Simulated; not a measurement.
# TiI2F2: a short trajectory

What does TiI2F2 do in its first 25 fs with a Nosé-Hoover thermostat, with the temperature set to 500 K?

Method: revPBE/def2-SVP; program: unnamed code, Gaussian basis.

## Step 1: Structure used throughout

The structure was relaxed beforehand with PBE0-D4 in a triple-zeta def2 set. I takes the def2 core potential; no spin-orbit term is included.

SMILES `[F][Ti]([F])([I])[I]`, 5 atoms, charge 0, spin multiplicity 1.

Atoms are counted from 1 here; the program's logs count them from 0.

Bond lengths: F1–Ti2 1.734 Å, Ti2–F3 1.734 Å, Ti2–I4 2.540 Å, Ti2–I5 2.540 Å. Angles: F1–Ti2–F3 110.0°, F1–Ti2–I4 109.5°, F1–Ti2–I5 109.5°, F3–Ti2–I4 109.5°, F3–Ti2–I5 109.5°, I4–Ti2–I5 108.9°.

## Step 2: Dynamics

The input, in.yaml:

```yaml
crystal:
  periodic: [false, false, false]
  atoms:
    - {symbol: F, position_ang: [0.158790, -0.427797, 1.789817]}
    - {symbol: Ti, position_ang: [0.135315, -0.130037, 0.082193]}
    - {symbol: F, position_ang: [1.404333, -1.021514, -0.692440]}
    - {symbol: I, position_ang: [-2.106982, -0.846134, -0.871659]}
    - {symbol: I, position_ang: [0.458443, 2.351883, -0.349312]}
basis:
  gaussian: {orbitals: def2-SVP}
magnetization: {spin_polarized: true, initial_magnetization: 0}
hamiltonian: {xc: {name: revPBE}}
md: {timestep: 0.5 fs, n_steps: 50, ensemble: nvt_nose_hoover, temperature: 500, initial_velocities: maxwell_boltzmann, seed: 857}
```

Run with:

```sh
$ dft run in.yaml --threads 4 --pin off --events-out ev --progress --plain --max-ram 11315MiB
```

What it wrote:

```text
Functional definition: revPBE
  name "revPBE"
  cite "Zhang & Yang, Phys. Rev. Lett. 80, 890 (1998) doi:10.1103/PhysRevLett.80.890"
  cite "Perdew, Burke & Ernzerhof, Phys. Rev. Lett. 77, 3865 (1996) doi:10.1103/PhysRevLett.77.3865"
  parameter kappa = 1.245
  parameter beta = 0.06672455060314922
  exchange = pbe_x(kappa = kappa, mu = beta*pi^2/3)
  correlation = pbe_c(beta = beta)
1308 factors; their error is unknown
mean field evaluation 1: about -44744.2888 eV, gradient 3.4e1 eV
mean field evaluation 2: about -44709.8841 eV, gradient 1.1e2 eV
mean field evaluation 4: about -44740.0279 eV, gradient 4.5e1 eV
mean field evaluation 8: about -44748.6212 eV, gradient 3.0e-2 eV
mean field -44748.62122178 eV, -1644.4814981955 hartree, gradient 1.0e-5 eV, S^2 0.000000; 0 other end points of the search recorded, 0 dependent functions left out
the calculation of the forces begins
reference -44748.62132140 eV, -1644.4815018564 hartree; 45, 45 occupied and 66, 66 virtual orbitals, 1308 factors
md step     0: t =     0.00 fs  T =   500.0 K  F+E_penalty+E_count = -44748.62122178 eV  E_kin = 0.193890 eV  conserved = -44748.42733178 eV  (49 SCF iters)
these checks for a lower state are left out or cut short: starts, cluster_reference, orbital_swaps, neighbouring_geometries, increment
1308 factors; their error is unknown
mean field evaluation 16: about -44748.6229 eV, gradient 6.5e-4 eV
mean field -44748.62294871 eV, -1644.4815616592 hartree, gradient 2.1e-5 eV, S^2 0.000000; 0 other end points of the search recorded, 0 dependent functions left out
the calculation of the forces begins
reference -44748.62304829 eV, -1644.4815653184 hartree; 45, 45 occupied and 66, 66 virtual orbitals, 1308 factors
md step     1: t =     0.50 fs  T =   504.4 K  F+E_penalty+E_count = -44748.62294871 eV  E_kin = 0.195615 eV  conserved = -44748.42733321 eV  (28 SCF iters)
these checks for a lower state are left out or cut short: starts, cluster_reference, orbital_swaps, neighbouring_geometries, increment
1308 factors; their error is unknown
mean field -44748.62414641 eV, -1644.4816056738 hartree, gradient 2.2e-5 eV, S^2 0.000000; 0 other end points of the search recorded, 0 dependent functions left out
the calculation of the forces begins
reference -44748.62424594 eV, -1644.4816093313 hartree; 45, 45 occupied and 66, 66 virtual orbitals, 1308 factors
md step     2: t =     1.00 fs  T =   507.5 K  F+E_penalty+E_count = -44748.62414641 eV  E_kin = 0.196812 eV  conserved = -44748.42733405 eV  (28 SCF iters)
[... from here on, the SCF cycles and remarks between the steps are left out ...]
md step     3: t =     1.50 fs  T =   509.2 K  F+E_penalty+E_count = -44748.62480120 eV  E_kin = 0.197467 eV  conserved = -44748.42733428 eV  (27 SCF iters)
md step     4: t =     2.00 fs  T =   509.5 K  F+E_penalty+E_count = -44748.62490900 eV  E_kin = 0.197574 eV  conserved = -44748.42733390 eV  (27 SCF iters)
md step     5: t =     2.50 fs  T =   508.4 K  F+E_penalty+E_count = -44748.62447513 eV  E_kin = 0.197141 eV  conserved = -44748.42733297 eV  (28 SCF iters)
md step     6: t =     3.00 fs  T =   505.9 K  F+E_penalty+E_count = -44748.62351389 eV  E_kin = 0.196180 eV  conserved = -44748.42733149 eV  (28 SCF iters)
md step     7: t =     3.50 fs  T =   502.1 K  F+E_penalty+E_count = -44748.62204815 eV  E_kin = 0.194716 eV  conserved = -44748.42732953 eV  (29 SCF iters)
md step     8: t =     4.00 fs  T =   497.1 K  F+E_penalty+E_count = -44748.62010855 eV  E_kin = 0.192778 eV  conserved = -44748.42732711 eV  (29 SCF iters)
md step     9: t =     4.50 fs  T =   491.0 K  F+E_penalty+E_count = -44748.61773286 eV  E_kin = 0.190404 eV  conserved = -44748.42732432 eV  (29 SCF iters)
md step    10: t =     5.00 fs  T =   483.9 K  F+E_penalty+E_count = -44748.61496497 eV  E_kin = 0.187638 eV  conserved = -44748.42732121 eV  (29 SCF iters)
md step    11: t =     5.50 fs  T =   475.9 K  F+E_penalty+E_count = -44748.61185399 eV  E_kin = 0.184530 eV  conserved = -44748.42731781 eV  (29 SCF iters)
md step    12: t =     6.00 fs  T =   467.1 K  F+E_penalty+E_count = -44748.60845383 eV  E_kin = 0.181133 eV  conserved = -44748.42731473 eV  (29 SCF iters)
md step    13: t =     6.50 fs  T =   457.7 K  F+E_penalty+E_count = -44748.60482051 eV  E_kin = 0.177504 eV  conserved = -44748.42731148 eV  (29 SCF iters)
md step    14: t =     7.00 fs  T =   447.9 K  F+E_penalty+E_count = -44748.60101241 eV  E_kin = 0.173701 eV  conserved = -44748.42730767 eV  (29 SCF iters)
md step    15: t =     7.50 fs  T =   437.8 K  F+E_penalty+E_count = -44748.59709002 eV  E_kin = 0.169785 eV  conserved = -44748.42730389 eV  (29 SCF iters)
md step    16: t =     8.00 fs  T =   427.6 K  F+E_penalty+E_count = -44748.59311347 eV  E_kin = 0.165815 eV  conserved = -44748.42730017 eV  (29 SCF iters)
md step    17: t =     8.50 fs  T =   417.4 K  F+E_penalty+E_count = -44748.58914219 eV  E_kin = 0.161852 eV  conserved = -44748.42729654 eV  (29 SCF iters)
md step    18: t =     9.00 fs  T =   407.3 K  F+E_penalty+E_count = -44748.58523394 eV  E_kin = 0.157953 eV  conserved = -44748.42729308 eV  (29 SCF iters)
md step    19: t =     9.50 fs  T =   397.6 K  F+E_penalty+E_count = -44748.58144401 eV  E_kin = 0.154173 eV  conserved = -44748.42728983 eV  (29 SCF iters)
md step    20: t =    10.00 fs  T =   388.3 K  F+E_penalty+E_count = -44748.57782439 eV  E_kin = 0.150565 eV  conserved = -44748.42728682 eV  (28 SCF iters)
md step    21: t =    10.50 fs  T =   379.5 K  F+E_penalty+E_count = -44748.57442314 eV  E_kin = 0.147176 eV  conserved = -44748.42728411 eV  (29 SCF iters)
md step    22: t =    11.00 fs  T =   371.5 K  F+E_penalty+E_count = -44748.57128364 eV  E_kin = 0.144050 eV  conserved = -44748.42728172 eV  (28 SCF iters)
md step    23: t =    11.50 fs  T =   364.2 K  F+E_penalty+E_count = -44748.56844415 eV  E_kin = 0.141226 eV  conserved = -44748.42727968 eV  (28 SCF iters)
md step    24: t =    12.00 fs  T =   357.8 K  F+E_penalty+E_count = -44748.56593722 eV  E_kin = 0.138735 eV  conserved = -44748.42727802 eV  (28 SCF iters)
md step    25: t =    12.50 fs  T =   352.3 K  F+E_penalty+E_count = -44748.56378937 eV  E_kin = 0.136605 eV  conserved = -44748.42727676 eV  (28 SCF iters)
md step    26: t =    13.00 fs  T =   347.8 K  F+E_penalty+E_count = -44748.56202069 eV  E_kin = 0.134855 eV  conserved = -44748.42727591 eV  (28 SCF iters)
md step    27: t =    13.50 fs  T =   344.3 K  F+E_penalty+E_count = -44748.56064465 eV  E_kin = 0.133500 eV  conserved = -44748.42727549 eV  (28 SCF iters)
md step    28: t =    14.00 fs  T =   341.8 K  F+E_penalty+E_count = -44748.55966785 eV  E_kin = 0.132545 eV  conserved = -44748.42727541 eV  (29 SCF iters)
md step    29: t =    14.50 fs  T =   340.4 K  F+E_penalty+E_count = -44748.55909023 eV  E_kin = 0.131991 eV  conserved = -44748.42727585 eV  (28 SCF iters)
md step    30: t =    15.00 fs  T =   340.0 K  F+E_penalty+E_count = -44748.55890465 eV  E_kin = 0.131830 eV  conserved = -44748.42727671 eV  (28 SCF iters)
md step    31: t =    15.50 fs  T =   340.5 K  F+E_penalty+E_count = -44748.55909722 eV  E_kin = 0.132049 eV  conserved = -44748.42727798 eV  (28 SCF iters)
md step    32: t =    16.00 fs  T =   342.0 K  F+E_penalty+E_count = -44748.55964751 eV  E_kin = 0.132628 eV  conserved = -44748.42727965 eV  (28 SCF iters)
md step    33: t =    16.50 fs  T =   344.4 K  F+E_penalty+E_count = -44748.56052870 eV  E_kin = 0.133540 eV  conserved = -44748.42728169 eV  (22 SCF iters)
md step    34: t =    17.00 fs  T =   347.5 K  F+E_penalty+E_count = -44748.56170801 eV  E_kin = 0.134752 eV  conserved = -44748.42728409 eV  (28 SCF iters)
md step    35: t =    17.50 fs  T =   351.3 K  F+E_penalty+E_count = -44748.56314724 eV  E_kin = 0.136226 eV  conserved = -44748.42728692 eV  (28 SCF iters)
md step    36: t =    18.00 fs  T =   355.7 K  F+E_penalty+E_count = -44748.56480281 eV  E_kin = 0.137918 eV  conserved = -44748.42728991 eV  (28 SCF iters)
md step    37: t =    18.50 fs  T =   360.5 K  F+E_penalty+E_count = -44748.56662699 eV  E_kin = 0.139782 eV  conserved = -44748.42729299 eV  (28 SCF iters)
md step    38: t =    19.00 fs  T =   365.6 K  F+E_penalty+E_count = -44748.56856862 eV  E_kin = 0.141765 eV  conserved = -44748.42729640 eV  (28 SCF iters)
md step    39: t =    19.50 fs  T =   370.9 K  F+E_penalty+E_count = -44748.57057327 eV  E_kin = 0.143814 eV  conserved = -44748.42729994 eV  (28 SCF iters)
md step    40: t =    20.00 fs  T =   376.2 K  F+E_penalty+E_count = -44748.57258462 eV  E_kin = 0.145872 eV  conserved = -44748.42730358 eV  (29 SCF iters)
md step    41: t =    20.50 fs  T =   381.4 K  F+E_penalty+E_count = -44748.57454435 eV  E_kin = 0.147882 eV  conserved = -44748.42730636 eV  (29 SCF iters)
md step    42: t =    21.00 fs  T =   386.3 K  F+E_penalty+E_count = -44748.57639667 eV  E_kin = 0.149786 eV  conserved = -44748.42730995 eV  (29 SCF iters)
md step    43: t =    21.50 fs  T =   390.8 K  F+E_penalty+E_count = -44748.57808425 eV  E_kin = 0.151528 eV  conserved = -44748.42731341 eV  (29 SCF iters)
md step    44: t =    22.00 fs  T =   394.7 K  F+E_penalty+E_count = -44748.57955266 eV  E_kin = 0.153053 eV  conserved = -44748.42731668 eV  (29 SCF iters)
md step    45: t =    22.50 fs  T =   397.9 K  F+E_penalty+E_count = -44748.58075072 eV  E_kin = 0.154310 eV  conserved = -44748.42731971 eV  (29 SCF iters)
md step    46: t =    23.00 fs  T =   400.4 K  F+E_penalty+E_count = -44748.58163154 eV  E_kin = 0.155253 eV  conserved = -44748.42732241 eV  (29 SCF iters)
md step    47: t =    23.50 fs  T =   401.9 K  F+E_penalty+E_count = -44748.58215367 eV  E_kin = 0.155839 eV  conserved = -44748.42732468 eV  (29 SCF iters)
md step    48: t =    24.00 fs  T =   402.4 K  F+E_penalty+E_count = -44748.58228223 eV  E_kin = 0.156034 eV  conserved = -44748.42732649 eV  (29 SCF iters)
md step    49: t =    24.50 fs  T =   401.8 K  F+E_penalty+E_count = -44748.58198982 eV  E_kin = 0.155811 eV  conserved = -44748.42732778 eV  (21 SCF iters)
these checks for a lower state are left out or cut short: starts, cluster_reference, orbital_swaps, neighbouring_geometries, increment
1308 factors; their error is unknown
mean field evaluation 320: about -44748.6051 eV, gradient 1.9e-1 eV
mean field -44748.58125744 eV, -1644.4800295331 hartree, gradient 7.3e-6 eV, S^2 0.000000; 0 other end points of the search recorded, 0 dependent functions left out
the calculation of the forces begins
reference -44748.58135758 eV, -1644.4800332134 hartree; 45, 45 occupied and 66, 66 virtual orbitals, 1308 factors
1308 factors; their error is unknown
mean field -44748.58125744 eV, -1644.4800295331 hartree, gradient 7.3e-6 eV, S^2 0.000000; 1 other end points of the search recorded, 0 dependent functions left out
the calculation of the forces begins
reference -44748.58135758 eV, -1644.4800332134 hartree; 45, 45 occupied and 66, 66 virtual orbitals, 1308 factors
md step    50: t =    25.00 fs  T =   400.1 K  F+E_penalty+E_count = -44748.58125744 eV  E_kin = 0.155149 eV  conserved = -44748.42732849 eV  (22 SCF iters)
Total energy: -44748.58135758 eV, -1644.4800332134 hartree
Atom 0 at     0.322151    -0.405518     1.796336 Å, force    -0.194637     0.068564     0.135021 eV/Å
Atom 1 at     0.175513    -0.099163     0.090953 Å, force    -0.489586    -0.887753    -0.016292 eV/Å
Atom 2 at     1.416121    -1.107191    -0.595654 Å, force     0.096943     0.123167    -0.231801 eV/Å
Atom 3 at    -2.156503    -0.871191    -0.899773 Å, force     0.450986     0.158031     0.255105 eV/Å
Atom 4 at     0.466581     2.374786    -0.339968 Å, force     0.136294     0.537991    -0.142034 eV/Å
Dipole moment:     0.000306     0.157870    -0.038939 e Å
```

It took 2.5 min on 4 threads of Arm Neoverse V1, shared host.

## Step 3: The trajectory

One row in 4; energies are counted from the first frame:

| time (fs) | T (K) | potential (meV) | conserved (meV) | Ti2–I4 (Å) |
| --- | --- | --- | --- | --- |
| 0.0 | 500 | 0.0 | 0.00 | 2.540 |
| 2.0 | 510 | -3.7 | 0.00 | 2.547 |
| 4.0 | 497 | 1.1 | 0.01 | 2.555 |
| 6.0 | 467 | 12.8 | 0.02 | 2.563 |
| 8.0 | 428 | 28.1 | 0.03 | 2.571 |
| 10.0 | 388 | 43.4 | 0.05 | 2.580 |
| 12.0 | 358 | 55.3 | 0.05 | 2.589 |
| 14.0 | 342 | 61.6 | 0.06 | 2.598 |
| 16.0 | 342 | 61.6 | 0.05 | 2.608 |
| 18.0 | 356 | 56.4 | 0.04 | 2.617 |
| 20.0 | 376 | 48.6 | 0.03 | 2.627 |
| 22.0 | 395 | 41.7 | 0.01 | 2.636 |
| 24.0 | 402 | 38.9 | 0.01 | 2.645 |

Positions (Å) and forces (eV/Å) at 25.0 fs:

```xyz
5

F     0.322   -0.406    1.796   -0.195    0.069    0.135
Ti    0.176   -0.099    0.091   -0.490   -0.888   -0.016
F     1.416   -1.107   -0.596    0.097    0.123   -0.232
I    -2.157   -0.871   -0.900    0.451    0.158    0.255
I     0.467    2.375   -0.340    0.136    0.538   -0.142
```

## Step 4: Outcome

```
                              quantity                          value
                                length             50 steps of 0.5 fs
     temperature, first and last frame                     500, 400 K
              temperature, second half  mean 368 K, from 340 to 402 K
                swing of the potential                         66 meV
largest change of the conserved energy                       0.06 meV
                       range of Ti2–I4               2.540 to 2.649 Å
```

What this shows: From 500 K at the start the temperature swings between 340 and 510 K: with 5 atoms it has no steady value yet; energy flows between kinetic and potential parts, and any thermostat adds or takes heat. The conserved energy moves by 0.06 meV, 0.1 % of the potential's swing, so the step is short enough for this stretch. Ti2–I4 swings most, by 0.11 Å; no bond breaks. A run of 25 fs gives no averages.
